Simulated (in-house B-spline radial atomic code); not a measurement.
# Am²⁶⁺: binding energies from hole states

How tightly is each shell of Am²⁶⁺ bound, and how much do the other electrons relax when one leaves?

The numbers are computed with in-house B-spline radial atomic code version 1 (Dirac-Hartree-Fock, average of configuration, Fermi nucleus, basis-set limit), except any that are marked as measured or tabulated.

### 1 The system

* element: americium (Z = 95)
* charge: +26
* electrons: 69
* configuration: [Xe] 4f14 5d1
* Hamiltonian: Dirac-Coulomb
* nucleus: Fermi, rms radius 5.905 fm

Outer shells as boxes (Hund's rule):

[Xe] 4f14 5d1
```
[Xe] core
4f [↑↓][↑↓][↑↓][↑↓][↑↓][↑↓][↑↓]
5d [↑ ][  ][  ][  ][  ]
```

The boxes draw the filling by Hund's rule, which heavy ions in jj coupling don't follow; these runs average over all states of the configuration.

Settings of the run:

```ini
Z = 95
electrons = 69.0
configuration = [Xe] 4f14 5d1
hamiltonian = dirac
method = hf
spin_polarised = False
nucleus = fermi
rms_radius = 5.9048
mass_number = 243
atomic_mass = 243.061379889
speed_of_light = 137.035999084
```

From the earlier run of the reference: total energy -30219.020230 hartree. Levels, eight at most:

| orbital | occupation | energy (eV) | <r> (bohr) |
| --- | --- | --- | --- |
| 4d5/2 | 6 | -1506.56 | 0.3405 |
| 4f5/2 | 6 | -1134.39 | 0.3239 |
| 4f7/2 | 8 | -1120.23 | 0.3288 |
| 5s1/2 | 2 | -988.32 | 0.5989 |
| 5p1/2 | 2 | -907.31 | 0.6124 |
| 5p3/2 | 4 | -824.45 | 0.6692 |
| 5d3/2 | 0.4 | -711.80 | 0.7025 |
| 5d5/2 | 0.6 | -697.62 | 0.7187 |

### 2 The 1s hole

Settings: those of step 1 with these lines changed.

```diff
@@ -1,4 +1,4 @@
 Z = 95
-electrons = 69.0
-configuration = [Xe] 4f14 5d1
+electrons = 68.0
+configuration = 1s1 2s2 2p6 3s2 3p6 3d10 4s2 4p6 4d10 4f14 5s2 5p6 5d1
 hamiltonian = dirac
```

From the run's result record (rounded, not every field):

```text
{
  "status": "converged",
  "scf [iteration, energy, orbital gradient]": [
    [1, -25342.0741935, 5.88],
    [2, -25527.0328798, 2.8],
    [3, -25565.9800904, 0.847],
    [4, -25569.9066394, 0.254],
    [5, -25570.2218903, 0.105],
    [6, -25570.29132, 0.00302],
    [7, -25570.2913471, 0.000402],
    [8, -25570.2913477, 2.71e-05],
    [9, -25570.2913477, 4.51e-07]
  ],
  "energy [hartree]": {"total": -25570.2913477, "kinetic": 31238.6023944, "nuclear": -65335.5060357, "coulomb": 8916.81655483, "exact_exchange": -390.204261228},
  "breit [hartree]": {"gaunt": 25.24204, "retardation": -3.341135, "frequency_dependence": -0.6492986},
  "qed [hartree]": {"self_energy": 24.69652, "uehling": -6.253464, "wichmann_kroll": 0.3449894},
  "total_with_corrections [hartree]": -25530.2167408,
  "orbitals [hartree, bohr; first row names the columns]": [
    ["name", "occ", "eps", "<r>"],
    ["1s1/2", 1.0, -4719.4097, 0.012993],
    ["2s1/2", 2.0, -925.86703, 0.053293],
    ["2p1/2", 2.0, -900.04269, 0.04279],
    ["2p3/2", 4.0, -728.23763, 0.053418],
    ["3s1/2", 2.0, -259.90031, 0.13853],
    ["3p1/2", 2.0, -246.71349, 0.12949],
    ["3p3/2", 4.0, -206.22987, 0.14839],
    ["3d3/2", 4.0, -183.8206, 0.1277],
    ["3d5/2", 6.0, -175.73461, 0.13329],
    ["4s1/2", 2.0, -88.23926, 0.29858],
    ["4p1/2", 2.0, -81.900595, 0.29531],
    ["4p3/2", 4.0, -70.870657, 0.32996],
    ["4d3/2", 4.0, -60.263088, 0.3245],
    ["4d5/2", 6.0, -58.202964, 0.33483],
    ["4f5/2", 6.0, -44.247634, 0.31744],
    ["4f7/2", 8.0, -43.691082, 0.32234],
    ["5s1/2", 2.0, -38.223946, 0.58859],
    ["5p1/2", 2.0, -35.272627, 0.59972],
    ["5p3/2", 4.0, -32.040295, 0.65575],
    ["5d3/2", 0.4, -27.798563, 0.68597],
    ["5d5/2", 0.6, -27.235759, 0.70202]
  ],
  "sum_r [bohr^k]": {"-1": 687.8611, "1": 18.85209, "2": 8.260627},
  "energy_minus_base [hartree]": 4648.72888,
  "energy_minus_base_with_corrections [hartree]": 4618.40333
}
```

It took 0.81 s on 1 thread, shared host.

energy_minus_base is the energy less that of the reference run.

### 3 The 2s hole

Settings: those of step 2 with these lines changed.

```diff
@@ -2,3 +2,3 @@
 electrons = 68.0
-configuration = 1s1 2s2 2p6 3s2 3p6 3d10 4s2 4p6 4d10 4f14 5s2 5p6 5d1
+configuration = 1s2 2s1 2p6 3s2 3p6 3d10 4s2 4p6 4d10 4f14 5s2 5p6 5d1
 hamiltonian = dirac
```

From the record:

```text
{
  "status": "converged",
  "scf [iteration, energy, orbital gradient]": [
    [1, -29087.4653388, 5.88],
    [2, -29271.4864324, 2.78],
    [3, -29309.594323, 0.844],
    [4, -29313.4491141, 0.255],
    [5, -29313.761699, 0.104],
    [6, -29313.829679, 0.00457],
    [7, -29313.8297041, 0.000404],
    [8, -29313.8297047, 3.04e-05],
    [9, -29313.8297047, 4.33e-07]
  ],
  "energy [hartree]": {"total": -29313.8297047, "kinetic": 36240.2839558, "nuclear": -74196.8485818, "coulomb": 9081.22811704, "exact_exchange": -438.493195689},
  "breit [hartree]": {"gaunt": 44.41499, "retardation": -4.685148, "frequency_dependence": -1.220728},
  "qed [hartree]": {"self_energy": 36.61353, "uehling": -9.577047, "wichmann_kroll": 0.5305525},
  "total_with_corrections [hartree]": -29247.7168696,
  "orbitals [hartree, bohr; first row names the columns]": [
    ["name", "occ", "eps", "<r>"],
    ["1s1/2", 2.0, -4670.8724, 0.013015],
    ["2s1/2", 1.0, -920.27717, 0.053736],
    ["2p1/2", 2.0, -888.7234, 0.043202],
    ["2p3/2", 4.0, -721.72856, 0.053757],
    ["3s1/2", 2.0, -258.43291, 0.13901],
    ["3p1/2", 2.0, -244.88738, 0.13024],
    ["3p3/2", 4.0, -205.23929, 0.14895],
    ["3d3/2", 4.0, -183.58936, 0.12798],
    ["3d5/2", 6.0, -175.60093, 0.13351],
    ["4s1/2", 2.0, -87.877445, 0.29954],
    ["4p1/2", 2.0, -81.450212, 0.29664],
    ["4p3/2", 4.0, -70.631359, 0.33093],
    ["4d3/2", 4.0, -60.215755, 0.3249],
    ["4d5/2", 6.0, -58.181326, 0.33511],
    ["4f5/2", 6.0, -44.329287, 0.31707],
    ["4f7/2", 8.0, -43.770762, 0.32197],
    ["5s1/2", 2.0, -38.120672, 0.59013],
    ["5p1/2", 2.0, -35.146999, 0.60185],
    ["5p3/2", 4.0, -31.972217, 0.6572],
    ["5d3/2", 0.4, -27.787153, 0.68646],
    ["5d5/2", 0.6, -27.230813, 0.70232]
  ],
  "sum_r [bohr^k]": {"-1": 781.2002, "1": 18.84169, "2": 8.282998},
  "energy_minus_base [hartree]": 905.190525,
  "energy_minus_base_with_corrections [hartree]": 900.903202
}
```

It took 0.81 s on 1 thread, shared host.

### 4 The 2p1/2 hole

In configurations, a minus sign after the shell means j = l − 1/2 and a plus sign j = l + 1/2; the count of electrons follows.

Settings: those of step 3 with these lines changed.

```diff
@@ -2,3 +2,3 @@
 electrons = 68.0
-configuration = 1s2 2s1 2p6 3s2 3p6 3d10 4s2 4p6 4d10 4f14 5s2 5p6 5d1
+configuration = 1s2 2s2 2p-1 2p+4 3s2 3p6 3d10 4s2 4p6 4d10 4f14 5s2 5p6 5d1
 hamiltonian = dirac
```

From the record:

```text
{
  "status": "converged",
  "scf [iteration, energy, orbital gradient]": [
    [1, -29118.7907229, 5.88],
    [2, -29302.9149791, 2.78],
    [3, -29341.2331063, 0.845],
    [4, -29345.1059197, 0.255],
    [5, -29345.4191609, 0.104],
    [6, -29345.4875056, 0.00417],
    [7, -29345.487531, 0.000404],
    [8, -29345.4875315, 2.99e-05],
    [9, -29345.4875315, 4.72e-07]
  ],
  "energy [hartree]": {"total": -29345.4875316, "kinetic": 36291.7343362, "nuclear": -74251.989157, "coulomb": 9054.32142651, "exact_exchange": -439.554137301},
  "breit [hartree]": {"gaunt": 42.57922, "retardation": -4.500498, "frequency_dependence": -1.197936},
  "qed [hartree]": {"self_energy": 38.7579, "uehling": -10.13107, "wichmann_kroll": 0.5579681},
  "total_with_corrections [hartree]": -29279.3817816,
  "orbitals [hartree, bohr; first row names the columns]": [
    ["name", "occ", "eps", "<r>"],
    ["1s1/2", 2.0, -4676.4139, 0.013005],
    ["2s1/2", 2.0, -920.16359, 0.053553],
    ["2p1/2", 1.0, -892.68003, 0.043339],
    ["2p3/2", 4.0, -724.22788, 0.053666],
    ["3s1/2", 2.0, -258.92854, 0.13893],
    ["3p1/2", 2.0, -244.80944, 0.1301],
    ["3p3/2", 4.0, -205.53931, 0.14879],
    ["3d3/2", 4.0, -183.52879, 0.12798],
    ["3d5/2", 6.0, -175.75569, 0.13337],
    ["4s1/2", 2.0, -87.993775, 0.29926],
    ["4p1/2", 2.0, -81.437932, 0.29661],
    ["4p3/2", 4.0, -70.703587, 0.33064],
    ["4d3/2", 4.0, -60.200056, 0.32493],
    ["4d5/2", 6.0, -58.216872, 0.33489],
    ["4f5/2", 6.0, -44.310036, 0.31716],
    ["4f7/2", 8.0, -43.753494, 0.32204],
    ["5s1/2", 2.0, -38.153548, 0.58966],
    ["5p1/2", 2.0, -35.143748, 0.60186],
    ["5p3/2", 4.0, -31.992957, 0.65678],
    ["5d3/2", 0.4, -27.782906, 0.68654],
    ["5d5/2", 0.6, -27.240541, 0.70202]
  ],
  "sum_r [bohr^k]": {"-1": 781.7927, "1": 18.84517, "2": 8.278304},
  "energy_minus_base [hartree]": 873.532698,
  "energy_minus_base_with_corrections [hartree]": 869.23829
}
```

Wall time 0.81 s (1 thread, shared host).

### 5 The 2p3/2 hole

Settings: those of step 4 with these lines changed.

```diff
@@ -2,3 +2,3 @@
 electrons = 68.0
-configuration = 1s2 2s2 2p-1 2p+4 3s2 3p6 3d10 4s2 4p6 4d10 4f14 5s2 5p6 5d1
+configuration = 1s2 2s2 2p-2 2p+3 3s2 3p6 3d10 4s2 4p6 4d10 4f14 5s2 5p6 5d1
 hamiltonian = dirac
```

From the record:

```text
{
  "status": "converged",
  "scf [iteration, energy, orbital gradient]": [
    [1, -29284.3353912, 5.88],
    [2, -29468.2831551, 2.78],
    [3, -29506.385254, 0.844],
    [4, -29510.2391325, 0.254],
    [5, -29510.5515588, 0.104],
    [6, -29510.6195266, 0.0043],
    [7, -29510.6195518, 0.000404],
    [8, -29510.6195524, 3e-05],
    [9, -29510.6195524, 4.62e-07]
  ],
  "energy [hartree]": {"total": -29510.6195524, "kinetic": 36934.2512952, "nuclear": -75085.9956994, "coulomb": 9084.5099579, "exact_exchange": -443.385106},
  "breit [hartree]": {"gaunt": 44.29235, "retardation": -4.495125, "frequency_dependence": -0.9386997},
  "qed [hartree]": {"self_energy": 38.7839, "uehling": -10.23562, "wichmann_kroll": 0.5648204},
  "total_with_corrections [hartree]": -29442.6088159,
  "orbitals [hartree, bohr; first row names the columns]": [
    ["name", "occ", "eps", "<r>"],
    ["1s1/2", 2.0, -4670.0583, 0.013011],
    ["2s1/2", 2.0, -918.53612, 0.053606],
    ["2p1/2", 2.0, -889.58654, 0.043211],
    ["2p3/2", 3.0, -722.9104, 0.053959],
    ["3s1/2", 2.0, -258.66924, 0.13904],
    ["3p1/2", 2.0, -244.91749, 0.13023],
    ["3p3/2", 4.0, -205.13164, 0.14884],
    ["3d3/2", 4.0, -183.64955, 0.12794],
    ["3d5/2", 6.0, -175.49353, 0.13358],
    ["4s1/2", 2.0, -87.931022, 0.29944],
    ["4p1/2", 2.0, -81.457729, 0.29662],
    ["4p3/2", 4.0, -70.607898, 0.33099],
    ["4d3/2", 4.0, -60.232234, 0.32482],
    ["4d5/2", 6.0, -58.160294, 0.33521],
    ["4f5/2", 6.0, -44.331428, 0.31706],
    ["4f7/2", 8.0, -43.771284, 0.32197],
    ["5s1/2", 2.0, -38.135743, 0.58993],
    ["5p1/2", 2.0, -35.149032, 0.60181],
    ["5p3/2", 4.0, -31.965539, 0.65733],
    ["5d3/2", 0.4, -27.791615, 0.68635],
    ["5d5/2", 0.6, -27.225205, 0.70247]
  ],
  "sum_r [bohr^k]": {"-1": 790.5732, "1": 18.84223, "2": 8.283555},
  "energy_minus_base [hartree]": 708.400677,
  "energy_minus_base_with_corrections [hartree]": 706.011255
}
```

Run time: 0.82 s. Hardware: 1 thread, shared host.

### 6 The 3s hole

Settings: those of step 5 with these lines changed.

```diff
@@ -2,3 +2,3 @@
 electrons = 68.0
-configuration = 1s2 2s2 2p-2 2p+3 3s2 3p6 3d10 4s2 4p6 4d10 4f14 5s2 5p6 5d1
+configuration = 1s2 2s2 2p6 3s1 3p6 3d10 4s2 4p6 4d10 4f14 5s2 5p6 5d1
 hamiltonian = dirac
```

From the record:

```text
{
  "status": "converged",
  "scf [iteration, energy, orbital gradient]": [
    [1, -29745.1342207, 5.88],
    [2, -29926.6197683, 3.22],
    [3, -29963.0241141, 0.836],
    [4, -29966.7358095, 0.253],
    [5, -29967.0415858, 0.13],
    [6, -29967.1068017, 0.00387],
    [7, -29967.1068268, 0.000453],
    [8, -29967.1068274, 3.3e-05],
    [9, -29967.1068274, 4.87e-07]
  ],
  "energy [hartree]": {"total": -29967.1068274, "kinetic": 37271.2699854, "nuclear": -75981.2279993, "coulomb": 9196.68954547, "exact_exchange": -453.838359023},
  "breit [hartree]": {"gaunt": 46.57457, "retardation": -4.88553, "frequency_dependence": -1.189192},
  "qed [hartree]": {"self_energy": 38.44249, "uehling": -10.06638, "wichmann_kroll": 0.5562392},
  "total_with_corrections [hartree]": -29897.6368178,
  "orbitals [hartree, bohr; first row names the columns]": [
    ["name", "occ", "eps", "<r>"],
    ["1s1/2", 2.0, -4659.2224, 0.013015],
    ["2s1/2", 2.0, -912.66917, 0.053774],
    ["2p1/2", 2.0, -881.72472, 0.043361],
    ["2p3/2", 4.0, -716.09476, 0.053951],
    ["3s1/2", 1.0, -257.45202, 0.13999],
    ["3p1/2", 2.0, -242.63815, 0.13093],
    ["3p3/2", 4.0, -203.46795, 0.14976],
    ["3d3/2", 4.0, -181.84258, 0.12891],
    ["3d5/2", 6.0, -174.06325, 0.13441],
    ["4s1/2", 2.0, -87.561604, 0.30017],
    ["4p1/2", 2.0, -81.112394, 0.29773],
    ["4p3/2", 4.0, -70.359957, 0.33204],
    ["4d3/2", 4.0, -59.963532, 0.32626],
    ["4d5/2", 6.0, -57.963652, 0.33638],
    ["4f5/2", 6.0, -44.366654, 0.31748],
    ["4f7/2", 8.0, -43.814917, 0.32229],
    ["5s1/2", 2.0, -38.036894, 0.59135],
    ["5p1/2", 2.0, -35.055591, 0.60342],
    ["5p3/2", 4.0, -31.89432, 0.65881],
    ["5d3/2", 0.4, -27.717552, 0.68837],
    ["5d5/2", 0.6, -27.169269, 0.7041]
  ],
  "sum_r [bohr^k]": {"-1": 799.9931, "1": 18.81222, "2": 8.307786},
  "energy_minus_base [hartree]": 251.913402,
  "energy_minus_base_with_corrections [hartree]": 250.983254
}
```

It took 0.81 s on 1 thread, shared host.

### 7 The 3p1/2 hole

Settings: those of step 6 with these lines changed.

```diff
@@ -2,3 +2,3 @@
 electrons = 68.0
-configuration = 1s2 2s2 2p6 3s1 3p6 3d10 4s2 4p6 4d10 4f14 5s2 5p6 5d1
+configuration = 1s2 2s2 2p6 3s2 3p-1 3p+4 3d10 4s2 4p6 4d10 4f14 5s2 5p6 5d1
 hamiltonian = dirac
```

From the record:

```text
{
  "status": "converged",
  "scf [iteration, energy, orbital gradient]": [
    [1, -29759.0179782, 5.88],
    [2, -29940.7751491, 3.18],
    [3, -29977.350385, 0.835],
    [4, -29981.0794344, 0.253],
    [5, -29981.3860978, 0.128],
    [6, -29981.4516671, 0.00384],
    [7, -29981.4516921, 0.000441],
    [8, -29981.4516927, 2.99e-05],
    [9, -29981.4516927, 4.5e-07]
  ],
  "energy [hartree]": {"total": -29981.4516927, "kinetic": 37292.8470928, "nuclear": -76007.5176744, "coulomb": 9187.63348737, "exact_exchange": -454.414598525},
  "breit [hartree]": {"gaunt": 46.20769, "retardation": -4.85197, "frequency_dependence": -1.197755},
  "qed [hartree]": {"self_energy": 38.93248, "uehling": -10.19469, "wichmann_kroll": 0.5624762},
  "total_with_corrections [hartree]": -29911.9548351,
  "orbitals [hartree, bohr; first row names the columns]": [
    ["name", "occ", "eps", "<r>"],
    ["1s1/2", 2.0, -4660.2984, 0.013014],
    ["2s1/2", 2.0, -913.40525, 0.053724],
    ["2p1/2", 2.0, -881.87817, 0.043395],
    ["2p3/2", 4.0, -716.62125, 0.053938],
    ["3s1/2", 2.0, -256.9229, 0.13959],
    ["3p1/2", 1.0, -243.49962, 0.13134],
    ["3p3/2", 4.0, -203.97229, 0.14964],
    ["3d3/2", 4.0, -181.65418, 0.12885],
    ["3d5/2", 6.0, -174.33095, 0.13433],
    ["4s1/2", 2.0, -87.670469, 0.30021],
    ["4p1/2", 2.0, -81.02926, 0.29755],
    ["4p3/2", 4.0, -70.405486, 0.33189],
    ["4d3/2", 4.0, -59.970611, 0.32619],
    ["4d5/2", 6.0, -57.989625, 0.33624],
    ["4f5/2", 6.0, -44.337191, 0.31764],
    ["4f7/2", 8.0, -43.832777, 0.32208],
    ["5s1/2", 2.0, -38.063304, 0.59104],
    ["5p1/2", 2.0, -35.037354, 0.60362],
    ["5p3/2", 4.0, -31.906218, 0.65859],
    ["5d3/2", 0.4, -27.720415, 0.68828],
    ["5d5/2", 0.6, -27.176392, 0.70389]
  ],
  "sum_r [bohr^k]": {"-1": 800.2727, "1": 18.8155, "2": 8.305835},
  "energy_minus_base [hartree]": 237.568537,
  "energy_minus_base_with_corrections [hartree]": 236.665236
}
```

Run time: 0.81 s. Hardware: 1 thread, shared host.

### 8 The 3p3/2 hole

Settings: those of step 7 with these lines changed.

```diff
@@ -2,3 +2,3 @@
 electrons = 68.0
-configuration = 1s2 2s2 2p6 3s2 3p-1 3p+4 3d10 4s2 4p6 4d10 4f14 5s2 5p6 5d1
+configuration = 1s2 2s2 2p6 3s2 3p-2 3p+3 3d10 4s2 4p6 4d10 4f14 5s2 5p6 5d1
 hamiltonian = dirac
```

From the record:

```text
{
  "status": "converged",
  "scf [iteration, energy, orbital gradient]": [
    [1, -29798.9493282, 5.87],
    [2, -29979.9576489, 3.13],
    [3, -30016.1325189, 0.915],
    [4, -30019.8301771, 0.257],
    [5, -30020.1355165, 0.122],
    [6, -30020.2004697, 0.00372],
    [7, -30020.2004954, 0.000477],
    [8, -30020.200496, 3.51e-05],
    [9, -30020.200496, 4.38e-07]
  ],
  "energy [hartree]": {"total": -30020.200496, "kinetic": 37444.9888707, "nuclear": -76213.1795717, "coulomb": 9203.93629498, "exact_exchange": -455.946089996},
  "breit [hartree]": {"gaunt": 46.57009, "retardation": -4.851614, "frequency_dependence": -1.126186},
  "qed [hartree]": {"self_energy": 38.94591, "uehling": -10.22294, "wichmann_kroll": 0.5643003},
  "total_with_corrections [hartree]": -29950.2826097,
  "orbitals [hartree, bohr; first row names the columns]": [
    ["name", "occ", "eps", "<r>"],
    ["1s1/2", 2.0, -4658.7141, 0.013015],
    ["2s1/2", 2.0, -912.63479, 0.05374],
    ["2p1/2", 2.0, -881.49173, 0.043361],
    ["2p3/2", 4.0, -715.70622, 0.053997],
    ["3s1/2", 2.0, -256.62919, 0.13964],
    ["3p1/2", 2.0, -242.84624, 0.13096],
    ["3p3/2", 3.0, -203.79509, 0.15029],
    ["3d3/2", 4.0, -181.74095, 0.12897],
    ["3d5/2", 6.0, -173.78112, 0.13445],
    ["4s1/2", 2.0, -87.624299, 0.30038],
    ["4p1/2", 2.0, -81.105029, 0.29779],
    ["4p3/2", 4.0, -70.31688, 0.33178],
    ["4d3/2", 4.0, -59.947171, 0.32637],
    ["4d5/2", 6.0, -57.938013, 0.33656],
    ["4f5/2", 6.0, -44.364125, 0.31757],
    ["4f7/2", 8.0, -43.783591, 0.32262],
    ["5s1/2", 2.0, -38.051119, 0.59123],
    ["5p1/2", 2.0, -35.053113, 0.60348],
    ["5p3/2", 4.0, -31.882632, 0.65898],
    ["5d3/2", 0.4, -27.71263, 0.6885],
    ["5d5/2", 0.6, -27.161768, 0.7043]
  ],
  "sum_r [bohr^k]": {"-1": 802.438, "1": 18.80888, "2": 8.309481},
  "energy_minus_base [hartree]": 198.819734,
  "energy_minus_base_with_corrections [hartree]": 198.337462
}
```

Run time: 0.81 s. Hardware: 1 thread, shared host.

### 9 Binding energies

| hole | ΔSCF (eV) | with Breit, QED, recoil (eV) | −ε of the parent (eV) | −ε less ΔSCF (eV) |
| --- | --- | --- | --- | --- |
| 1s | 126498.4 | 125673.2 | 126592.3 | 93.90 |
| 2s | 24631.5 | 24514.8 | 24682.6 | 51.07 |
| 2p1/2 | 23770.0 | 23653.2 | 23827.1 | 57.06 |
| 2p3/2 | 19276.6 | 19211.5 | 19327.0 | 50.42 |
| 3s | 6854.91 | 6829.60 | 6879.20 | 24.28 |
| 3p1/2 | 6464.57 | 6439.99 | 6490.46 | 25.89 |
| 3p3/2 | 5410.16 | 5397.04 | 5432.56 | 22.40 |

**Reading.** Koopmans' values overshoot, as they freeze the orbitals; relaxation lowers the cost by 93.9 eV for 1s and 22.40 eV for 3p3/2. The difference of the 1s and 2p3/2 holes gives a Kα1 line at 106461.6 eV for this charge state (with Breit, QED and recoil). The spin-orbit splitting of the 2p hole is 4441.63 eV with those corrections. Values are for the free ion, measured from the vacuum level.
